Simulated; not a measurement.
# Al2O3: levels at named points

Aim: the gap, band edges and levels at named points of Al2O3.

Computed with an electronic-structure code (DFT PBEsol, scalar-relativistic, plane waves, PAW, unless a step's input says otherwise).

That is the level of the relaxation; later steps name their own.

**What was measured.**

All values refer to the rhombohedral corundum phase, space group R-3c, with the cell in the hexagonal setting.

Single-crystal X-ray diffraction on undoped alumina gives a = 4.75999 ± 0.00003 Å and c = 12.99481 ± 0.00007 Å [1]. Zero-point motion alone lengthens these edges by roughly 0.3 % relative to a static lattice, far more than the quoted uncertainties.

Inelastic X-ray scattering at room temperature and atmospheric pressure gives sound velocities along c of 10.95 km/s (longitudinal) and 6.13 km/s (transverse) [6]. They were measured on a dry, annealed crystal with some residual stress, at an energy resolution of 3 meV [6].

Infrared reflectance of a bare r-plane substrate, fitted with oscillators, gives four Eu modes, with TO/LO pairs at 385/388, 440/481, 570/629 and 633/906 cm⁻¹ [9]. The splitting of the lowest pair is smaller than its fitted damping of 4 cm⁻¹ [9], so it is poorly resolved. In Raman scattering, the strongest line of a c-plane substrate lies at about 417.3 cm⁻¹, with the spectral resolution of 0.5 cm⁻¹ taken as the error [5].

Spectroscopic ellipsometry on m-plane sapphire at room temperature gives the high-frequency dielectric constants ε∞ = 3.068 for E ⊥ c and 3.042 for E ∥ c [2]. Millimetre-wave transmission through a c-cut disc gives an ordinary refractive index of 3.062 ± 0.002 between 33 and 190 GHz [8]. The numerical likeness is accidental: the index corresponds to a permittivity of about 9.4, which includes the lattice response.

Vacuum-ultraviolet reflectivity at room temperature, analysed by Kramers-Kronig and Argand methods, gives interband transitions in an HOC-grown crystal at 9.20, 11.60, 12.60, 18.40 and 21.80 eV for E ⊥ c, and at 9.0, 10.0, 12.80, 18.60 and 21.0 eV for E ∥ c [4]. In a Verneuil-grown crystal the first lies at 9.40 eV for E ⊥ c, and the third at 12.20 eV (E ⊥ c) and 12.0 eV (E ∥ c) [4]. The two crystals thus differ by 0.8 eV in the third transition for E ∥ c. The first structure, near the absorption edge, is probably excitonic and does not mark the gap itself. The source tentatively assigns the first three to oxygen 2p states [4].

Valence electron energy loss on a thin lamella of c-plane substrate gives a gap of 8.271 ± 0.016 eV, an average over pixels with its standard error, which the source considers close to that of relaxed material [7]. It is nevertheless low beside the usual optical gap of about 8.8 eV. The onset was fitted with an indirect-gap form [7], which tends to give a lower threshold than a direct-gap fit.

Differential scanning calorimetry on high-purity sapphire gives Cp = 78.58, 88.71 and 95.54 J/(mol K) at 300, 350 and 400 K [3]. These runs tested the calorimeter, and fall below the literature values quoted with them by up to about 1 % [3].

Magic-angle-spinning ²⁷Al NMR at 104.26 MHz on sol-gel powder calcined at 1100 °C puts the octahedral-site peak at 13 ppm, uncorrected for the quadrupolar shift [10]. The isotropic chemical shift is therefore a few ppm higher.

Sources

[1] "Standard Reference Material (SRM 1990) For Single Crystal Diffractometer Alignment" (2001, doi:10.6028/jres.106.058)
[2] "Anisotropic dielectric functions, band-to-band transitions, and critical points in {\alpha}-Ga2O3" (2021, arXiv:2101.06595)
[3] "Experimental Determination of the Standard Enthalpy of Formation of Trimellitic Acid and Its Prediction by Supervised Learning" (2024, doi:10.1021/acs.jpca.3c05235)
[4] "Optical Constants and Functions of Corundum Single Crystals in the Vacuum Ultraviolat Region" (1998, arXiv:cond-mat/9806352)
[5] "Effect of manganese incorporation on the excitonic recombination dynamics in monolayer MoS$_2$" (2022, arXiv:2201.06117)
[6] "Identification by Inelastic X-Ray scattering of bulk alteration of solid dynamics due to Liquid Wetting" (2024, arXiv:2409.14318)
[7] "Sub-nanometer mapping of strain-induced band structure variations in planar nanowire core-shell heterostructures" (2022, doi:10.1038/s41467-022-31778-3)
[8] "Broadband, millimeter-wave anti-reflective structures on sapphire ablated with femto-second laser" (2020, arXiv:2007.15262)
[9] "A Controllable and Highly Propagative Hybrid Surface Plasmon-Phonon Polariton in a CdZnO-based Two-Interface System" (2019, arXiv:1905.08660)
[10] "Towards High Surface Area α-Al2O3–Mn-Assisted Low Temperature Transformation" (2023, doi:10.3390/ma16083047)

Compared below:

From “Multi-petahertz electron interference in Cr:Al2O3 solid-state material”, 2018, pmc:5906618, for a bulk crystal of Al2O3: band gap 8.7 eV (optical).

“Effects of physical and chemical pressure on charge density wave transitions in LaAg1-xAuxSb2 single crystals”, 2022, arxiv:2211.11873 reports, for a powder of Al2O3: lattice constant a 4.7586 ± 0.0002 Å.

“New Sustainable Multilayered Membranes Based on ZrVTi for Hydrogen Purification”, 2022, pmc:9317777 reports, for a ceramic of Al2O3 at 300 K: lattice constant c 13.007 ± 0.001 Å.

The runs below are set against these values where they give the same quantity.

## Step 1: Starting point

Symmetry: R-3c, No. 167, trigonal system. Conventional cell: a = 4.778 Å, b = 4.778 Å, c = 12.902 Å, α = 90.00°, β = 90.00°, γ = 120.00°. Al (site symmetry 3) has 6 O at 1.85 to 1.99 Å as nearest neighbours. O (site symmetry 2) has 4 Al at 1.85 to 1.99 Å as nearest neighbours.

Coordinates:

```
CELL_PARAMETERS angstrom
2.38886 1.37921 4.30071
-2.38886 1.37921 4.30071
0.00000 -2.75841 4.30071
ATOMIC_POSITIONS crystal
Al 0.35596 0.35596 0.35596
Al 0.14404 0.14404 0.14404
Al 0.64404 0.64404 0.64404
Al 0.85596 0.85596 0.85596
O 0.55260 0.94740 0.25000
O 0.25000 0.55260 0.94740
O 0.94740 0.25000 0.55260
O 0.44740 0.05260 0.75000
O 0.75000 0.44740 0.05260
O 0.05260 0.75000 0.44740
```

## Step 2: Quick check of gap, pressure and forces

input.yaml reads:

```yaml
crystal:
  lattice:
    - [2.38885504, 1.3792061, 4.30071473]
    - [-2.38885504, 1.3792061, 4.30071473]
    - [0.0, -2.7584122, 4.30071473]
  atoms:
    - { symbol: Al, position: [0.35596, 0.35596, 0.35596] }
    - { symbol: Al, position: [0.14404, 0.14404, 0.14404] }
    - { symbol: Al, position: [0.64404, 0.64404, 0.64404] }
    - { symbol: Al, position: [0.85596, 0.85596, 0.85596] }
    - { symbol: O, position: [0.5526, 0.9474, 0.25] }
    - { symbol: O, position: [0.25, 0.5526, 0.9474] }
    - { symbol: O, position: [0.9474, 0.25, 0.5526] }
    - { symbol: O, position: [0.4474, 0.0526, 0.75] }
    - { symbol: O, position: [0.75, 0.4474, 0.0526] }
    - { symbol: O, position: [0.0526, 0.75, 0.4474] }
basis:
  ecutwfc: 420
kpoints:
  mp_grid: { grid: [6, 6, 6] }
hamiltonian:
  xc: pbesol
scf:
  occupations: { method: gaussian, width: 0.1 }
output:
  forces: true
  stress: true
  eigenvalues: true
```

Run with:

```sh
> dft run input.yaml --threads 4 --pin off --max-ram 10240MiB --backend cpu --events-out ev --progress --plain --runs-dir out
```

Standard output, cut to the lines that bear on the results:

```text
[...]
SCF converged after 6 iterations
Free energy (F): -5478.763180 eV
[...]
E sigma→0 (E₀):  -5478.763180 eV
Fermi energy:    10.680574 eV
[...]
--- Forces (eV/Å), atoms counted from 1 ---
  atom   1  Al    -0.00000000    -0.00000000    -0.70821160
  atom   2  Al    -0.00000000     0.00000000     0.70821160
  atom   3  Al     0.00000000     0.00000000     0.70821160
  atom   4  Al     0.00000000    -0.00000000    -0.70821160
  atom   5  O      0.21421751    -0.00000000     0.00000000
  atom   6  O     -0.10710876     0.18551781    -0.00000000
  atom   7  O     -0.10710876    -0.18551781     0.00000000
  atom   8  O     -0.21421751    -0.00000000    -0.00000000
[...]
--- Stress (GPa, compression-positive) ---
        2.283972      -0.000000      -0.000000
       -0.000000       2.283972       0.000000
       -0.000000      -0.000000       1.614236
  P = ⅓ Tr σ = 2.0607 GPa (20.607 kbar)
--- Band table (eV; the first three rows and the last of 32) ---
[...]
```

Run time: 1.1 s. Hardware: 4 threads of AMD EPYC 7R13 (Zen 3), shared host; peak memory 0.46 GiB.

From the probe: pressure 2.1 GPa, largest force 0.71 eV/Å, gap on this mesh 5.96 eV. 

(Part 1 of 4 ends here.)
